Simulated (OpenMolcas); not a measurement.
# Sm³⁺ among point charges: CASSCF levels and susceptibility, part 2 of 2

How does a field of 6 point charges split the states of Sm³⁺, and what χT follows?

OpenMolcas 26.06; ANO-RCC-VDZP, DKH2, active space 5 electrons in 7 orbitals (4f), orbitals: highest spin of each parity. Surroundings: 6 point charges of -1 e arranged as an octahedron (Oh), 2.73 Å from the ion. The steps go on from the part before.

## Step 6: State interaction with spin-orbit coupling

a.inp reads:

```
&RASSI
NrOfJobIphs=3 21 108 41
1 2 3 4 5 6 7 8 9 10 11 12 13 14 15 16 17 18 19 20 21
1 2 3 4 5 6 7 8 9 10 11 12 13 14 15 16 17 18 19 20 21 22 23 24 25 26 27
28 29 30 31 32 33 34 35 36 37 38 39 40 41 42 43 44 45 46 47 48 49 50 51
52 53 54 55 56 57 58 59 60 61 62 63 64 65 66 67 68 69 70 71 72 73 74 75
76 77 78 79 80 81 82 83 84 85 86 87 88 89 90 91 92 93 94 95 96 97 98 99
100 101 102 103 104 105 106 107 108
1 2 3 4 5 6 7 8 9 10 11 12 13 14 15 16 17 18 19 20 21 22 23 24 25 26 27
28 29 30 31 32 33 34 35 36 37 38 39 40 41
IphNames
JOB001
JOB002
JOB003
EJob
SpinOrbit
DIPRint=1.0
SOCoupling=1000.0
Subsets=2
Property=9
'ANGMOM' 1 'ANGMOM' 2 'ANGMOM' 3 'MLTPL  1' 1 'MLTPL  1' 2 'MLTPL  1' 3
'AMFI' 1 'AMFI' 2 'AMFI' 3
SOProperty=3
'ANGMOM' 1 'ANGMOM' 2 'ANGMOM' 3
```

On the command line:

```sh
$ OMP_NUM_THREADS=1 MOLCAS_MEM=2252 MOLCAS_PROJECT=a pymolcas a.inp > a.log
```

Standard output:

```text
SPIN-FREE ENERGIES:
  (Shifted by EMIN (a.u.) =     -10420.5915800900)

 SF State       Relative EMIN(au)   Rel lowest level(eV)    D:o, cm**(-1)      L_eff

     1             0.0000000000        0.0000000000              0.0000         5.0
     2             0.0000000000        0.0000000000              0.0000         5.0
     3             0.0000000000        0.0000000000              0.0000         5.0
     4             0.0000878232        0.0023897897             19.2750         5.0
     5             0.0000878232        0.0023897897             19.2750         5.0
     6             0.0004119335        0.0112092816             90.4090         5.0
     7             0.0004119335        0.0112092816             90.4090         5.0
     8             0.0004119335        0.0112092816             90.4090         5.0
     9             0.0006053160        0.0164714870            132.8515         5.0
    10             0.0006053160        0.0164714870            132.8515         5.0
    11             0.0006053160        0.0164714870            132.8515         5.0
    12             0.0308426920        0.8392724046           6769.1885         3.0
    13             0.0309353943        0.8417949628           6789.5343         3.0
    14             0.0309353943        0.8417949628           6789.5343         3.0
    15             0.0309353943        0.8417949628           6789.5343         3.0
    16             0.0310419419        0.8446942708           6812.9188         3.0
    17             0.0310419419        0.8446942708           6812.9188         3.0
    18             0.0310419419        0.8446942708           6812.9188         3.0
    22             0.1021000440        2.7782837337          22408.3695         6.0
    23             0.1021568940        2.7798306993          22420.8466         6.0
    24             0.1021568940        2.7798306993          22420.8466         6.0
    25             0.1021568940        2.7798306993          22420.8466         6.0
    26             0.1022286337        2.7817828373          22436.5917         6.0
    27             0.1022286337        2.7817828373          22436.5917         6.0
    28             0.1022286337        2.7817828373          22436.5917         6.0
    29             0.1025064950        2.7893438271          22497.5752         5.8
    30             0.1026473442        2.7931765310          22528.4880         6.0
    31             0.1026473442        2.7931765310          22528.4880         6.0
    32             0.1026473442        2.7931765310          22528.4880         6.0
    33             0.1026905702        2.7943527695          22537.9750         6.0
    34             0.1026905702        2.7943527695          22537.9750         6.0
    35             0.1034700421        2.8155632791          22709.0493         3.5
    36             0.1036117513        2.8194193829          22740.1509         3.7
    37             0.1036117513        2.8194193829          22740.1509         3.7
    38             0.1036117513        2.8194193829          22740.1509         3.7
    39             0.1037129800        2.8221739582          22762.3681         3.9
    40             0.1037129800        2.8221739582          22762.3681         3.9
    41             0.1037129800        2.8221739582          22762.3681         3.9
    42             0.1037240873        2.8224762033          22764.8058         8.9
    43             0.1037641582        2.8235665869          22773.6004         8.8
Eigenvalues of complex Hamiltonian:
   -----------------------------------
  (Shifted by EMIN (a.u.) =     -10420.5915800900)

 SO State       Relative EMIN(au)   Rel lowest level(eV)    D:o, cm**(-1)     J-value

     1            -0.0205570048        0.0000000000              0.0000         2.0
     2            -0.0205570048        0.0000000000              0.0000         2.0
     3            -0.0203591722        0.0053832971             43.4192         1.4
     4            -0.0203591723        0.0053832960             43.4192         2.5
     5            -0.0203591722        0.0053832971             43.4192         1.4
     6            -0.0203591723        0.0053832960             43.4192         2.5
     7            -0.0155446975        0.1363918298           1100.0743         2.8
     8            -0.0155446975        0.1363918298           1100.0743         2.8
     9            -0.0154761194        0.1382579339           1115.1254         3.1
    10            -0.0154761194        0.1382579343           1115.1254         2.5
    11            -0.0154761194        0.1382579343           1115.1254         2.5
    12            -0.0154761194        0.1382579339           1115.1254         3.1
    13            -0.0154280442        0.1395661270           1125.6767         2.8
    14            -0.0154280442        0.1395661270           1125.6767         2.8
    15            -0.0096433159        0.2969766031           2395.2778         3.6
    16            -0.0096433159        0.2969766031           2395.2778         3.6
    17            -0.0095922373        0.2983665226           2406.4883         4.2
    18            -0.0095922373        0.2983665233           2406.4883         2.9
    19            -0.0095922373        0.2983665233           2406.4883         2.9
    20            -0.0095922373        0.2983665226           2406.4883         4.2
    21            -0.0095286091        0.3000979351           2420.4531         3.9
    22            -0.0095286090        0.3000979356           2420.4531         3.2
    23            -0.0095286090        0.3000979356           2420.4531         3.2
    24            -0.0095286091        0.3000979351           2420.4531         3.9
    25            -0.0029961421        0.4778554172           3854.1639         3.7
    26            -0.0029961421        0.4778554170           3854.1639         5.0
    27            -0.0029961421        0.4778554172           3854.1639         3.7
    28            -0.0029961421        0.4778554170           3854.1639         5.0
    29            -0.0029781342        0.4783454373           3858.1161         4.4
    30            -0.0029781342        0.4783454373           3858.1161         4.4
    31            -0.0029776074        0.4783597722           3858.2318         4.0
    32            -0.0029776074        0.4783597718           3858.2318         4.8
    33            -0.0029776074        0.4783597722           3858.2318         4.0
    34            -0.0029776074        0.4783597718           3858.2318         4.8
    35            -0.0029733720        0.4784750214           3859.1613         4.4
    36            -0.0029733720        0.4784750214           3859.1613         4.4
    37             0.0039813535        0.6677227453           5385.5471         5.2
    38             0.0039813535        0.6677227453           5385.5471         5.2
    39             0.0040061657        0.6683979188           5390.9928         5.0
    40             0.0040061657        0.6683979185           5390.9928         5.4
    41             0.0040061657        0.6683979188           5390.9928         5.0
Weights of the five most important spin-orbit-free states for each spin-orbit state.

 SO State  Total energy (au)           Spin-free states, spin, and weights
 -------------------------------------------------------------------------------------------------------
    1        -0.020557       1 2.5  0.1525    2 2.5  0.1525    3 2.5  0.1525    4 2.5  0.1376    5 2.5  0.1376
    2        -0.020557       1 2.5  0.1525    2 2.5  0.1525    3 2.5  0.1525    4 2.5  0.1376    5 2.5  0.1376
    3        -0.020359       5 2.5  0.1409   11 2.5  0.1407   10 2.5  0.1365    8 2.5  0.1178    7 2.5  0.1138
    4        -0.020359       9 2.5  0.1686    4 2.5  0.1409    6 2.5  0.1299    7 2.5  0.0897    8 2.5  0.0855
    5        -0.020359       5 2.5  0.1409   11 2.5  0.1407   10 2.5  0.1364    8 2.5  0.1178    7 2.5  0.1138
    6        -0.020359       9 2.5  0.1686    4 2.5  0.1409    6 2.5  0.1299    7 2.5  0.0896    8 2.5  0.0856
    7        -0.015545       6 2.5  0.1556    7 2.5  0.1556    8 2.5  0.1556    1 2.5  0.1127    2 2.5  0.1127
    8        -0.015545       6 2.5  0.1556    7 2.5  0.1556    8 2.5  0.1556    1 2.5  0.1127    2 2.5  0.1127
    9        -0.015476       9 2.5  0.1769    5 2.5  0.1376    3 2.5  0.1342   10 2.5  0.1136   11 2.5  0.1108
   10        -0.015476      11 2.5  0.1568   10 2.5  0.1540    4 2.5  0.1376    1 2.5  0.1153    2 2.5  0.1093
   11        -0.015476      11 2.5  0.1568   10 2.5  0.1539    4 2.5  0.1376    1 2.5  0.1153    2 2.5  0.1092
   12        -0.015476       9 2.5  0.1769    5 2.5  0.1376    3 2.5  0.1342   10 2.5  0.1136   11 2.5  0.1108
```

Time for these steps: 81 s (1 thread of Arm Neoverse V1, shared host).

Spin-free states, with their symmetry labels:

```
state  degeneracy  E (cm-1)  free-ion L (%)
  6T1           3         0         H (100)
   6E           2        19         H (100)
  6T2           3        90         H (100)
  6T1           3       133         H (100)
  6A2           1      6769         F (100)
  6T2           3      6790         F (100)
  6T1           3      6813         F (100)
  4A1           1     22408         I (100)
  4T1           3     22421          I (99)
  4T2           3     22437          I (98)
  4A2           1     22498          I (92)
  4T2           3     22528          I (98)
   4E           2     22538         I (100)
  4A2           1     22709          F (90)
  4T2           3     22740          F (92)
  4T1           3     22762          F (91)
  4A2           1     22765          M (97)
  4T2           3     22774          M (95)
  4T1           3     22784          M (91)
  4A1           1     22813         M (100)
  4T1           3     22828         M (100)
   4E           2     22833         M (100)
  4T2           3     22920         M (100)
  4T1           3     22922         M (100)
```

With spin-orbit coupling:

```
E (cm-1)  Degeneracy  Label  2S+1     J  abs mJ (%)               g
     0.0           2     Γ7     6  2.50    3/2 (83)  0.35 0.35 0.35
    43.4           4     Γ8     6  2.50    1/2 (50)                
    1100           2     Γ6     6  3.50    1/2 (58)  1.99 1.99 1.99
    1115           4     Γ8     6  3.50    3/2 (37)                
    1126           2     Γ7     6  3.50    5/2 (75)  2.35 2.35 2.35
    2395           2     Γ6     6  4.50    1/2 (58)  3.99 3.99 3.99
    2406           4     Γ8     6  4.50    3/2 (40)                
    2420           4     Γ8     6  4.50    7/2 (44)                
    3854           4     Γ8     6  5.50    1/2 (37)                
    3858           2     Γ7     6  5.50    3/2 (46)  4.42 4.42 4.42
    3858           4     Γ8     6  5.50    5/2 (39)                
    3859           2     Γ6     6  5.50    7/2 (73)  4.37 4.37 4.37
    5386           2     Γ6     6  6.50    9/2 (69)  6.36 6.36 6.36
    5391           4     Γ8     6  6.50    7/2 (35)                
    5397           2     Γ7     6  6.50    5/2 (49)  2.92 2.92 2.92
    5417           2     Γ7     6  6.50    3/2 (51)  3.79 3.79 3.79
    5420           4     Γ8     6  6.50    1/2 (42)                
    6970           4     Γ8     6  7.50   11/2 (41)                
    6991           4     Γ8     6  7.50    7/2 (38)                
    7017           2     Γ7     6  7.50   13/2 (40)  7.53 7.53 7.53
    7062           4     Γ8     6  7.50   15/2 (32)                
    7068           2     Γ6     6  7.50    1/2 (52)  6.65 6.65 6.65
    8179           2     Γ6     6  0.50   1/2 (100)  0.65 0.65 0.65
    8471           4     Γ8     6  1.50    1/2 (50)
```

The table of states holds 24 of 68 computed; the rest, higher up, is left out. Principal g values are given for doublets only; a zero marks a field direction without first-order Zeeman splitting.

Powder χT (cm³ K/mol): 0.02 at 2 K, 0.03 at 5 K, 0.04 at 10 K, 0.07 at 20 K, 0.12 at 50 K, 0.16 at 100 K, 0.19 at 150 K, 0.23 at 200 K, 0.27 at 250 K, 0.31 at 300 K.

Stevens parameters of the J = 5/2 multiplet, 43 cm⁻¹ wide (cm⁻¹): B40 = 1.205e-01, B44 = 6.036e-01.

Orbitals of the lowest block (energies include the constant potential of the surroundings):

```
shell     space  energy (hartree)  mean occupation  ⟨r²⟩ (bohr²)
   1s  inactive        -1727.5791            2.000      0.000671
   2s  inactive         -286.7133            2.000        0.0110
   2p  inactive         -256.0530            6.000       0.00886
   3s  inactive          -64.6598            2.000        0.0737
   3p  inactive          -54.8109            6.000        0.0737
   3d  inactive          -41.2275           10.000        0.0625
   4s  inactive          -13.6678            2.000         0.378
   4p  inactive          -10.3137            6.000         0.425
   4d  inactive           -5.4309           10.000         0.520
   4f      RAS2                              5.000         0.947
   5s  inactive           -1.8379            2.000          2.22
   5p  inactive           -0.9001            6.000          2.90
```

## Step 7: Summary of results

This closing draws on all 2 parts.

```
                                            quantity                            value
                                              method                           CASSCF
                              spin-free ground state  6T1, 3-fold in its orbital part
first state of the same spin within the active space                  6E at 19.3 cm⁻¹
                                        lowest level  2-fold Γ7, g = 0.35, 0.35, 0.35
                                          next level                        43.4 cm⁻¹
                                         χT at 300 K                   0.31 cm³ K/mol
                           effective moment at 300 K                          1.56 μB
```

The spin-free ground state (6T1) comes to 100 % from free-ion H terms and keeps the highest spin of the shell. The quartets, doublets rest on orbitals optimised for another spin in at least one step, which raises them against the optimised states. Not all states of the active space went into the spin-orbit step. High states of lower spin are left out of the spin-orbit mixing, and CASSCF puts spin-flip levels too high. Point charges carry no covalency, so the field is a model and not that of real ligands.
